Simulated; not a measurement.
# Ge3Sb2Te6: B on a Te site, part 3 of 4

Aim: put B on a Te site into a supercell of Ge3Sb2Te6 (C2/m host), relax it, and see where its spin, its levels and any extra charge sit.

DFT PBE, scalar-relativistic, plane waves, PAW. The steps go on from the part before.

**4. The neutral defect**

Input file input.yaml:

```yaml
crystal:
  lattice:
    - [-2.642225, 6.09615, 8.154663]
    - [-2.642225, -6.09615, 8.154663]
    - [10.918211, 0.0, 8.154663]
  atoms:
    - { symbol: Ge, position: [0.2785141782, 0.8759911146, 0.2087216398], spin: 0.5 }
    - { symbol: Ge, position: [0.8146555667, 0.3571518418, 0.1702519485], spin: 0.5 }
    - { symbol: Ge, position: [0.3137743997, 0.3247992692, 0.7011850908] }
    - { symbol: Ge, position: [0.8134177632, 0.8465202815, 0.6705959953] }
    - { symbol: Ge, position: [0.1569657298, 0.1808193153, 0.0774389462], spin: 0.5 }
    - { symbol: Ge, position: [0.7821831338, 0.7804724864, -0.0111535158] }
    - { symbol: Ge, position: [0.2316527688, 0.7512606974, 0.5002443884] }
    - { symbol: Ge, position: [0.7423809213, 0.2643233269, 0.482164237] }
    - { symbol: Ge, position: [0.1536283451, 0.1972681396, 0.3100497678], spin: 0.5 }
    - { symbol: Ge, position: [0.6382111967, 0.6547416954, 0.3555514058] }
    - { symbol: Ge, position: [0.1817243826, 0.6900998316, 0.8172982651] }
    - { symbol: Ge, position: [0.644512521, 0.1938735805, 0.8391007494] }
    - { symbol: Sb, position: [0.9377654702, 0.9638901483, 0.3103662094], spin: 0.5 }
    - { symbol: Sb, position: [0.4284009982, 0.4474858088, 0.3016609646] }
    - { symbol: Sb, position: [0.8933640048, 0.4394840686, 0.8139093219] }
    - { symbol: Sb, position: [0.4156934119, 0.93115285, 0.8166189658] }
    - { symbol: Sb, position: [0.6010977077, 0.0747652442, 0.1682971842] }
    - { symbol: Sb, position: [0.0773976265, 0.6083417464, 0.1477595027] }
    - { symbol: Sb, position: [0.5662376876, 0.5805516887, 0.6800246661] }
    - { symbol: Sb, position: [0.0829082432, 0.1249086796, 0.6505690913] }
    - { symbol: B, position: [0.1070655348, 0.0725704675, 0.2358418989], spin: 0.5 }
    - { symbol: Te, position: [0.6034405293, 0.6034383384, 0.149800456] }
    - { symbol: Te, position: [0.1115702338, 0.5794218783, 0.6739599237] }
    - { symbol: Te, position: [0.6153777395, 0.1027828917, 0.6605271025] }
    - { symbol: Te, position: [0.5437331126, -0.0015533098, -0.0115157751] }
    - { symbol: Te, position: [-0.0019935385, 0.4621171059, 0.0140795123] }
    - { symbol: Te, position: [0.4997991995, 0.4767475607, 0.4873407801] }
    - { symbol: Te, position: [-0.0117743571, -0.0390401639, 0.5123426772] }
    - { symbol: Te, position: [0.3206094511, 0.2899599071, 0.1422404978] }
    - { symbol: Te, position: [0.9117384363, 0.8969646466, 0.0914203719] }
    - { symbol: Te, position: [0.3348156811, 0.8324423155, 0.6590778447] }
    - { symbol: Te, position: [0.8939237595, 0.3955871187, 0.6036531235] }
    - { symbol: Te, position: [0.7742018497, 0.232791741, 0.0074074698] }
    - { symbol: Te, position: [0.2824900759, 0.7503295183, -0.010240639] }
    - { symbol: Te, position: [0.7342845533, 0.7142313136, 0.5148338948] }
    - { symbol: Te, position: [0.2681483953, 0.2282974526, 0.4700879513] }
    - { symbol: Te, position: [0.418575338, 0.8862532312, 0.3499544383] }
    - { symbol: Te, position: [0.924659304, 0.4177883638, 0.3255692076] }
    - { symbol: Te, position: [0.386254722, 0.3746261885, 0.8627651428] }
    - { symbol: Te, position: [0.9334868998, 0.9045228648, 0.8108581804] }
    - { symbol: Te, position: [0.1709653423, 0.6595392152, 0.3379259093] }
    - { symbol: Te, position: [0.6504253439, 0.125289388, 0.3749823022] }
    - { symbol: Te, position: [0.1627688686, 0.1565886739, 0.8366386374] }
    - { symbol: Te, position: [0.6098119271, 0.5985256139, 0.8836232443] }
magnetization:
  spin_polarized: true
basis:
  ecutwfc: 420
  fft_grid_basis: typed
kpoints:
  mp_grid: { grid: [1, 1, 1] }
hamiltonian:
  xc: pbe
  pseudopotentials: { kind: paw }
scf:
  occupations: { method: gaussian, width: 0.05 }
output:
  forces: true
  stress: false
  eigenvalues: true
  bader: true
  write_density: true
  volumetric_format: npy
  populations: true
```

Launch:

```
$ dft run input.yaml --threads 8 --pin off --max-ram 16384MiB --backend cpu --events-out ev --progress --plain --runs-dir out
```

Output:

```text
Warning: RAYON_NUM_THREADS=8 ignored (pool sized by the plan → 8); use --threads N
[... 11 set-up lines as earlier in the session ...]
Crystal: 44 atoms, lattice volume = 1348.234 Å³
Basis set: ecut = 420 eV, 26395 PW (Γ), exchange–correlation on 144×144×192 points (8 copies of the dense FFT grid, shifted against one another)
Bands: 398, of which v1, the nominal top of the filled ones, is band 330 counted from 1 (329 counted from 0)
[... 2 set-up lines as earlier in the session ...]
Magnetic group: BNS 1.1 (UNI 1), of the structure as read, at distance tolerance 1.1e-4 Å
k-points: 1
[... 10 set-up lines as earlier in the session ...]
Starting moments: Σ|m| = 3 μB on 6 of 44 sites
[... 2 set-up lines as earlier in the session ...]
iter 1 solved again at ethr=2.29e-3 eV; its pass at ethr=3.10e-3 eV (dr2=1.51e1 eV) is discarded
SCF iter   1: F=—  HF=-264111.833364 eV  |F-HF|=—  |Δ(HF+E_count)|=         —  Δρ=1.75e-2 (↑1.65e-2 ↓1.75e-2)  dr2=1.51e1  dr2_m=2.18e0  M=0.322 μB ∫|m|=0.551 μB  β_m=0.30  ethr=2.29e-3  ⟨swp⟩=3.0  Hψ=3891  notcnv=0
preconditioner: auto → Kerker (q_TF=auto, 2.421 Å⁻¹)  [metal: Δε(μ)=0.029 eV  Ē_g=8.272 eV  σ=0.050 eV  W_gap=0.32  n_scr=314 (ndim 8)  ℏωp=15.3 eV  f_vac=0.021  D(μ)=20.70/eV (n_scr^D=102)]
spin=Collinear: Kerker preconditioning applied to the charge; magnetization (m = ρ↑ − ρ↓) channel mixes plain (no charge-response kernel on spin).
SCF iter   2: F=—  HF=-264110.581760 eV  |F-HF|=—  |Δ(HF+E_count)|=    1.25e0  Δρ=1.24e-2 (↑1.16e-2 ↓1.24e-2)  dr2=7.36e0  dr2_m=1.08e0  M=0.288 μB ∫|m|=0.469 μB  β_m=0.30  ethr=2.29e-3  ⟨swp⟩=3.0  Hψ=930  notcnv=0
SCF iter   3: F=—  HF=-264109.544894 eV  |F-HF|=—  |Δ(HF+E_count)|=    1.04e0  Δρ=7.21e-3 (↑7.02e-3 ↓7.21e-3)  dr2=6.75e-1  dr2_m=5.37e-1  M=0.273 μB ∫|m|=0.420 μB  β_m=0.30  ethr=1.12e-3  ⟨swp⟩=3.5  Hψ=1191  notcnv=0  defer=63
SCF iter   4: F=—  HF=-264109.510994 eV  |F-HF|=—  |Δ(HF+E_count)|=   3.39e-2  Δρ=4.85e-3 (↑4.85e-3 ↓4.79e-3)  dr2=1.65e-1  dr2_m=2.67e-1  M=0.256 μB ∫|m|=0.377 μB  β_m=0.30  ethr=1.02e-4  ⟨swp⟩=2.0  Hψ=874  notcnv=0  defer=126
SCF iter   5: F=—  HF=-264109.513946 eV  |F-HF|=—  |Δ(HF+E_count)|=   2.95e-3  Δρ=3.36e-3 (↑3.31e-3 ↓3.36e-3)  dr2=3.77e-2  dr2_m=1.33e-1  M=0.240 μB ∫|m|=0.343 μB  β_m=0.30  ethr=2.50e-5  ⟨swp⟩=2.0  Hψ=894  notcnv=0  defer=126
SCF iter   6: F=—  HF=-264109.525592 eV  |F-HF|=—  |Δ(HF+E_count)|=   1.16e-2  Δρ=2.39e-3 (↑2.29e-3 ↓2.39e-3)  dr2=6.65e-3  dr2_m=6.65e-2  M=0.228 μB ∫|m|=0.317 μB  β_m=0.30  ethr=5.71e-6  ⟨swp⟩=2.0  Hψ=1025  notcnv=0  defer=126
SCF iter   7: F=—  HF=-264109.530672 eV  |F-HF|=—  |Δ(HF+E_count)|=   5.08e-3  Δρ=1.67e-3 (↑1.63e-3 ↓1.67e-3)  dr2=2.99e-3  dr2_m=3.32e-2  M=0.218 μB ∫|m|=0.295 μB  β_m=0.30  ethr=1.01e-6  ⟨swp⟩=2.0  Hψ=997  notcnv=0  defer=126
Mixer restart at iter 7: flushing history
spin-set hold released at iteration 7 (site moments contracting): the magnetisation degrees of freedom join the quasi-Newton model from the next iteration; the mixer history was flushed
SCF iter   8: F=—  HF=-264109.533069 eV  |F-HF|=—  |Δ(HF+E_count)|=   2.40e-3  Δρ=1.17e-3 (↑1.17e-3 ↓1.17e-3)  dr2=2.18e-3  dr2_m=1.67e-2  M=0.208 μB ∫|m|=0.277 μB  β_m=0.65  ethr=4.53e-7  ⟨swp⟩=2.0  Hψ=994  notcnv=0  defer=126
[... 2 lines left out ...]
SCF iter  11: F=—  HF=-264109.536693 eV  |F-HF|=—  |Δ(HF+E_count)|=   1.06e-4  Δρ=2.92e-5 (↑2.71e-5 ↓2.92e-5)  dr2=1.39e-4  dr2_m=4.43e-6  M=0.136 μB ∫|m|=0.166 μB  β_m=0.85  ethr=6.02e-8  ⟨swp⟩=2.0  Hψ=994  notcnv=0  defer=126
SCF iter  12: F=—  HF=-264109.536732 eV  |F-HF|=—  |Δ(HF+E_count)|=   3.94e-5  Δρ=1.51e-5 (↑1.46e-5 ↓1.51e-5)  dr2=1.38e-5  dr2_m=2.21e-6  M=0.105 μB ∫|m|=0.128 μB  β_m=0.93  ethr=2.12e-8  ⟨swp⟩=2.0  Hψ=1028  notcnv=0  defer=126
SCF iter  13: F=—  HF=-264109.537107 eV  |F-HF|=—  |Δ(HF+E_count)|=   3.75e-4  Δρ=1.12e-5 (↑1.11e-5 ↓1.12e-5)  dr2=2.12e-6  dr2_m=1.43e-6  M=0.087 μB ∫|m|=0.106 μB  β_m=0.96  ethr=2.10e-9  ⟨swp⟩=2.0  Hψ=1277  notcnv=0  defer=126
SCF iter  14: F=—  HF=-264109.537118 eV  |F-HF|=—  |Δ(HF+E_count)|=   1.06e-5  Δρ=8.33e-6 (↑8.33e-6 ↓8.08e-6)  dr2=6.09e-7  dr2_m=7.89e-7  M=0.067 μB ∫|m|=0.082 μB  β_m=0.98  ethr=3.21e-10  ⟨swp⟩=3.0  Hψ=1526  notcnv=0  defer=126
SCF iter  15: F=—  HF=-264109.537122 eV  |F-HF|=—  |Δ(HF+E_count)|=   3.76e-6  Δρ=7.12e-6 (↑7.07e-6 ↓7.12e-6)  dr2=2.36e-7  dr2_m=5.88e-7  M=0.058 μB ∫|m|=0.071 μB  β_m=0.99  ethr=9.24e-11  ⟨swp⟩=3.0  Hψ=1443  notcnv=0  defer=126
SCF iter  16: F=—  HF=-264109.537130 eV  |F-HF|=—  |Δ(HF+E_count)|=   8.39e-6  Δρ=3.45e-6 (↑3.45e-6 ↓3.40e-6)  dr2=2.84e-7  dr2_m=1.31e-7  M=0.028 μB ∫|m|=0.034 μB  β_m=1.00  ethr=1.52e-11  ⟨swp⟩=13.5  Hψ=4784  notcnv=0
SCF iter  17: F=—  HF=-264109.537131 eV  |F-HF|=—  |Δ(HF+E_count)|=   9.44e-7  Δρ=2.63e-6 (↑2.63e-6 ↓2.62e-6)  dr2=1.20e-7  dr2_m=8.11e-8  M=0.022 μB ∫|m|=0.027 μB  β_m=1.00  ethr=3.58e-11  ⟨swp⟩=3.0  Hψ=1472  notcnv=0
SCF iter  18: F=—  HF=-264109.537132 eV  |F-HF|=—  |Δ(HF+E_count)|=   9.73e-7  Δρ=1.69e-6 (↑1.66e-6 ↓1.69e-6)  dr2=4.54e-8  dr2_m=3.25e-8  M=0.014 μB ∫|m|=0.017 μB  β_m=1.00  ethr=1.52e-11  ⟨swp⟩=6.0  Hψ=2848  notcnv=0
SCF iter  19: F=—  HF=-264109.537132 eV  |F-HF|=—  |Δ(HF+E_count)|=   6.19e-7  Δρ=4.16e-7 (↑4.16e-7 ↓4.15e-7)  dr2=1.37e-8  dr2_m=8.61e-10  M=0.001 μB ∫|m|=0.002 μB  β_m=0.87  ethr=6.89e-12  ⟨swp⟩=6.0  Hψ=2983  notcnv=0
SCF iter  20: F=-264109.537132 eV  HF=-264109.537132 eV  |F-HF|=4.25e-9  |Δ(HF+E_count)|=   1.92e-9  Δρ=2.28e-7 (↑2.28e-7 ↓2.02e-7)  dr2=6.54e-9  dr2_m=2.19e-10  M=0.000 μB ∫|m|=0.000 μB  ethr=2.08e-12  ⟨swp⟩=3.0  Hψ=1788  notcnv=0
SCF 1 converged in 20 iterations: F = -264109.537132 eV  dr2 = 6.54e-9
WARN: the starting moments were not kept: the SCF closed with an absolute magnetisation of 4.3e-4 μB, where they sum to 3 μB in size (6 sites). That is at most 0.1 of that sum. Measured as dr2_m measures the in/out step, that magnetisation stands 1.5e-9 eV from none, at or under the dr2_threshold of 1.0e-7 eV: it is no larger than a step whose dr2_m would equal this threshold. The system may hold no moment; this SCF shows only that its start led to no more than that. To try another start: raise the starting moments (crystal.atoms[].spin, magnetization.per_species, magnetization.initial_magnetization, or on a non-collinear deck that types none of these the spinor_matrix: blocks that start its atoms; where the total moment is fixed, keep their sum and leave initial_magnetization as it is; typed ones take the place of any that the run laid by itself, positive ones on a crystal's lanthanoids without a Hubbard term where scf.initial_density.shell_occupations: [] is typed) or, if the notice of its spin-set hold's release reads "site moments contracting" or "site moments show no strong build", lengthen the hold (scf.mixing.spin_hold: { on: { confirm: 4 } }). Each may lead to a state that holds a moment. A second SCF, from the converged charge density, with the starting moments and any scf.initial_density.shell_occupations laid on it anew, would have followed, and was not run: the deck does not ask for one (magnetization.retry_lost_moments is false, the default). To let it run, set magnetization.retry_lost_moments: true and run the deck again, where that key's refused combinations let it; where memory then withholds it, that run's warning says so.
SCF converged after 20 iterations
Magnetization: 0.0003 μB (329.5002 up, 329.4998 down)
Absolute magnetization: 0.0004 μB (∫|ρ↑−ρ↓|, with the PAW one-centre terms)
Spin contamination: 0.0000 ħ² per cell (⟨S²⟩ above its minimum at these occupations)
Per-site moments (μB) at R_I (Å): [(8.151370702189985e-6, 0.9467616065758433), (1.2174306230307558e-5, 1.1278106976550317), (-1.1134155391347518e-9, 1.1262690377033169), (3.1078310969762807e-7, 1.1287039741667049), (8.738822438487841e-7, 0.8978493315400214), (1.1031349773389438e-6, 1.1500770555192414), (2.558023911870284e-7, 1.1454202760191208), (-3.8885897189035215e-7, 1.1486425144244718), (2.1681721929582265e-6, 0.8614919531881429), (5.95209682859686e-7, 1.1296762873172579), (8.603608412310906e-6, 1.133196354663509), (6.171714715721272e-6, 1.1349165971233097), (1.423181227994212e-6, 0.9483935558853485), (2.821998426334029e-7, 1.2000216446594465), (-2.734194783816182e-7, 1.2144539319783978), (2.2902109561674843e-7, 1.209158616102065), (2.9397776212018313e-6, 1.2278899197617519), (2.231759827130933e-7, 1.2270217343720289), (1.0076140095930745e-6, 1.17020718958529), (3.261365964859883e-6, 1.199994240926096), (-2.5199271450732966e-6, 0.8614919531881429), (2.427856114505524e-6, 1.1588647220692458), (1.0060483112749087e-5, 1.165826583295859), (8.283335449363921e-6, 1.158962364507708), (7.658968921716355e-6, 1.1365923967409437), (4.735073145559858e-6, 1.1278106976550317), (1.573050205667026e-6, 1.1296762873172579), (6.695366115655578e-7, 1.1287039741667049), (-1.2973634863371303e-6, 1.0997644284140358), (1.1452441024870596e-6, 1.1890512049228417), (2.0929350670026645e-6, 1.133196354663509), (6.95991495780912e-6, 1.199994240926096), (1.5425778401070416e-5, 1.2278899197617519), (1.1768825282252281e-5, 1.2238959545509163), (9.080138989860158e-6, 1.17020718958529), (3.5868541724291447e-6, 1.1902637066569786), (7.57089968511334e-6, 1.1353209171095657), (7.0993688392932465e-6, 1.1333277721928845), (1.9654883876691044e-5, 1.1262690377033169), (4.331481980990838e-6, 1.151423157961737), (6.091266232970736e-6, 1.174161619353591), (9.066734575694835e-6, 1.1667722735548165), (4.766472061344639e-6, 1.1409099727910637), (2.9615978071998226e-6, 1.2144539319783978)]
Free energy (F): -264109.537132 eV
Harris-Foulkes:  -264109.537132 eV  (|F-HF|=4.25e-9)
Internal energy: -264109.508923 eV  (E = F + TS)
E sigma→0 (E₀):  -264109.523028 eV
Entropy (-TS):   -0.028209 eV (-0.641 meV/atom)
Fermi energy:    8.340866 eV
--- Per-component energies (eV) ---
  E_band       = -9504.782267
  E_kinetic    = 7145.797605
  E_local      = -74010.388212  (includes V_loc(G=0)·N_el)
  E_nonlocal   = 741.629467
  E_hartree    = 38456.739810
  E_xc         = -4890.426382
  E_vxc        = -3955.446994  (∫ρ·V_xc dr)
  E_paw        = -168091.936572  (= ΣΔE_a)
  E_vpaw       = -16339.852003  (= ΣTr[D̂ρ^β])
  E_aug_tail   = -0.000679  (compensation charges beyond the density's cutoff)
  E_ewald      = -63460.923960
  E_smearing   = -0.028209  (= −TS)
  E_closure    = 0.000000  (closes the sum)
  Σ components = -264109.537132   (vs F -264109.537132, Δ=0.00e0)
--- Forces (eV/Å), atoms counted from 1 ---
  atom   1  Ge     0.02061350     0.00063429    -0.00330423
  atom   2  Ge     0.02356388    -0.02072081     0.02840638
  atom   3  Ge     0.00016116    -0.00072209    -0.01549902
  atom   4  Ge     0.01702754     0.00086633    -0.02126360
  atom   5  Ge    -0.00689531     0.00636307     0.01757889
  atom   6  Ge     0.02747361     0.00868233     0.02967580
  atom   7  Ge    -0.04026812    -0.00401870     0.00631510
  atom   8  Ge    -0.02404243     0.02112206     0.01883496
  atom   9  Ge     0.04817743     0.01635807    -0.02422051
  atom  10  Ge    -0.14585307     0.02224339     0.09590030
  atom  11  Ge     0.00464507    -0.01580849    -0.03169150
  atom  12  Ge     0.01148623    -0.00700410    -0.00042176
  atom  13  Sb    -0.01383081    -0.01939828     0.02239358
  atom  14  Sb    -0.02158936     0.02792400    -0.00123016
  atom  15  Sb    -0.04396721     0.01051285     0.00401865
  atom  16  Sb     0.04396806     0.02401053    -0.00834222
  atom  17  Sb    -0.04521420    -0.01861920     0.05903610
  atom  18  Sb    -0.01151516    -0.01611988    -0.00814275
  atom  19  Sb    -0.00430966    -0.00171456     0.01045299
  atom  20  Sb    -0.02713773     0.01440584    -0.00443851
  atom  21  B     -0.03486986     0.00177222    -0.01564396
  atom  22  Te     0.02925567     0.03301511    -0.02014688
  atom  23  Te     0.06637065     0.03549321    -0.01319611
  atom  24  Te     0.01621842    -0.00025245     0.00447018
  atom  25  Te    -0.03081139    -0.02709770    -0.03227372
  atom  26  Te     0.01088490    -0.01803517     0.00371641
  atom  27  Te     0.09572419    -0.02376453    -0.02345498
  atom  28  Te    -0.03321553    -0.02490560     0.02189653
  atom  29  Te    -0.01960110     0.01083079     0.01132377
  atom  30  Te     0.08833089     0.00254418    -0.05063102
  atom  31  Te     0.00295400    -0.00494811    -0.02129125
  atom  32  Te    -0.00302732    -0.02895278    -0.02259551
  atom  33  Te     0.02121227    -0.01265441    -0.04187489
  atom  34  Te    -0.02238879     0.03313805     0.04247750
  atom  35  Te     0.01380296     0.01141814    -0.04501920
  atom  36  Te    -0.01111827     0.01365060    -0.00691576
  atom  37  Te     0.04033661    -0.03911851     0.00019909
  atom  38  Te    -0.01320593    -0.02640363    -0.01025375
  atom  39  Te     0.00159665     0.02559557     0.00235643
  atom  40  Te     0.00002247     0.00359723     0.00164088
  atom  41  Te     0.00246733    -0.00608714     0.01037683
  atom  42  Te    -0.01522832     0.02635931    -0.00333157
  atom  43  Te     0.01683093    -0.00113263    -0.00630466
  atom  44  Te    -0.03503307    -0.03306180     0.04041976
  max |Σ_I F_I| component: 3.43e-6 eV/Å
--- Band table (eV) ---
[... 2 lines left out ...]
--- Löwdin populations: 44 sites ---
  site symbol       q [e]    m [muB]
     0     Ge     14.0056     0.0000
     1     Ge     14.0672     0.0000
     2     Ge     14.1119    -0.0000
     3     Ge     14.0823    -0.0000
     4     Ge     13.9391     0.0000
     5     Ge     14.1009     0.0000
     6     Ge     14.1154     0.0000
     7     Ge     14.0947    -0.0000
     8     Ge     13.8582     0.0000
     9     Ge     14.1068     0.0000
    10     Ge     14.0903     0.0000
    11     Ge     14.0725     0.0000
    12     Sb     14.6636     0.0000
    13     Sb     14.7596    -0.0000
    14     Sb     14.8376    -0.0000
    15     Sb     14.7502    -0.0000
    16     Sb     14.7753     0.0000
    17     Sb     14.8322    -0.0000
    18     Sb     14.7835     0.0000
    19     Sb     14.8539     0.0000
    20      B      3.6759    -0.0000
    21     Te     15.9198     0.0000
    22     Te     15.8672     0.0000
    23     Te     15.8744     0.0000
    24     Te     15.9070     0.0000
    25     Te     15.9195     0.0000
    26     Te     15.8371     0.0000
    27     Te     15.8736     0.0000
    28     Te     15.8872    -0.0000
    29     Te     15.9981     0.0000
    30     Te     15.8865     0.0000
    31     Te     16.0271     0.0000
    32     Te     16.0397     0.0000
    33     Te     16.0839     0.0000
    34     Te     16.0613     0.0000
    35     Te     16.1169     0.0000
    36     Te     15.8617     0.0000
    37     Te     15.8746     0.0000
    38     Te     16.0048     0.0000
    39     Te     15.8683     0.0000
    40     Te     15.8818     0.0000
    41     Te     16.0473     0.0000
    42     Te     15.8699     0.0000
    43     Te     16.0442     0.0000
  spilling = 0.002536 (of n_electrons = 659.000000)
--- Bader charges: 44 sites ---
  site symbol  charge [e]  shift [e]    m [muB]
     0     Ge      0.3271     0.0004     0.0000
     1     Ge      0.3886     0.0002     0.0000
     2     Ge      0.3797     0.0002     0.0000
     3     Ge      0.4064     0.0002     0.0000
     4     Ge      0.3329     0.0008     0.0000
     5     Ge      0.3537     0.0000     0.0000
     6     Ge      0.3531     0.0000     0.0000
     7     Ge      0.3669     0.0000     0.0000
     8     Ge      0.3801     0.0023     0.0000
     9     Ge      0.3623     0.0002     0.0000
    10     Ge      0.4050     0.0001     0.0000
    11     Ge      0.3934     0.0002     0.0000
    12     Sb      0.4051     0.0008     0.0000
    13     Sb      0.4331     0.0000     0.0000
    14     Sb      0.3491     0.0000     0.0000
    15     Sb      0.4455     0.0000     0.0000
    16     Sb      0.4334     0.0000     0.0000
    17     Sb      0.3651     0.0000     0.0000
    18     Sb      0.4258     0.0000     0.0000
    19     Sb      0.3456     0.0000     0.0000
    20      B     -0.5368     0.0036     0.0000
    21     Te     -0.2914     0.0000     0.0000
    22     Te     -0.3215     0.0000     0.0000
    23     Te     -0.3257     0.0000     0.0000
    24     Te     -0.3427     0.0002     0.0000
    25     Te     -0.3578     0.0002     0.0000
    26     Te     -0.3069     0.0002     0.0000
    27     Te     -0.3680     0.0003     0.0000
    28     Te     -0.2771     0.0004     0.0000
    29     Te     -0.2717     0.0000     0.0000
    30     Te     -0.2850     0.0001     0.0000
    31     Te     -0.2381     0.0000     0.0000
    32     Te     -0.3042     0.0000     0.0000
    33     Te     -0.3129     0.0000     0.0000
    34     Te     -0.3398     0.0000     0.0000
    35     Te     -0.3248     0.0000     0.0000
    36     Te     -0.3127     0.0002     0.0000
    37     Te     -0.2862     0.0002     0.0000
    38     Te     -0.3874     0.0002     0.0000
    39     Te     -0.3392     0.0000     0.0000
    40     Te     -0.2851     0.0000     0.0000
    41     Te     -0.3394     0.0000     0.0000
    42     Te     -0.2578     0.0001     0.0000
    43     Te     -0.2396     0.0000     0.0000
  estimated error of the sums over rays = 4.8e-4 e
```

Run time: 51 s. Hardware: 8 threads of Intel Xeon 6975P-C (Granite Rapids), shared host; peak memory 3.2 GiB.

Density of the defect cell less that of the perfect one in a lattice plane of the grid's cell (edges 10.52 and 13.63 Å, at 0.073 of the third edge), which holds Sb and B.

Ten even steps from '0' (-10.24 e/Å³) to '9' (4.33 e/Å³):
```
777777766677777777
777777776777767777
777777777777666667
777777777777666677
666777777667777777
634677776636777776
642677776645977777
667777777666777776
667777777777777666
666777777777777766
666677777777777766
666667777778977777
777666667777877777
777776666777766777
777777666677777777
633677776658777776
630667777658777776
666677766667777777
776777666677777777
777777666677777777
```
Columns run along the first of these edges and rows up along the second, over one cell in 18 and 20 even steps from the bottom left corner. Atoms in the plane (fractional): Sb at (0.60, 0.17), B at (0.11, 0.24).

(Continued in part 4 of 4.)
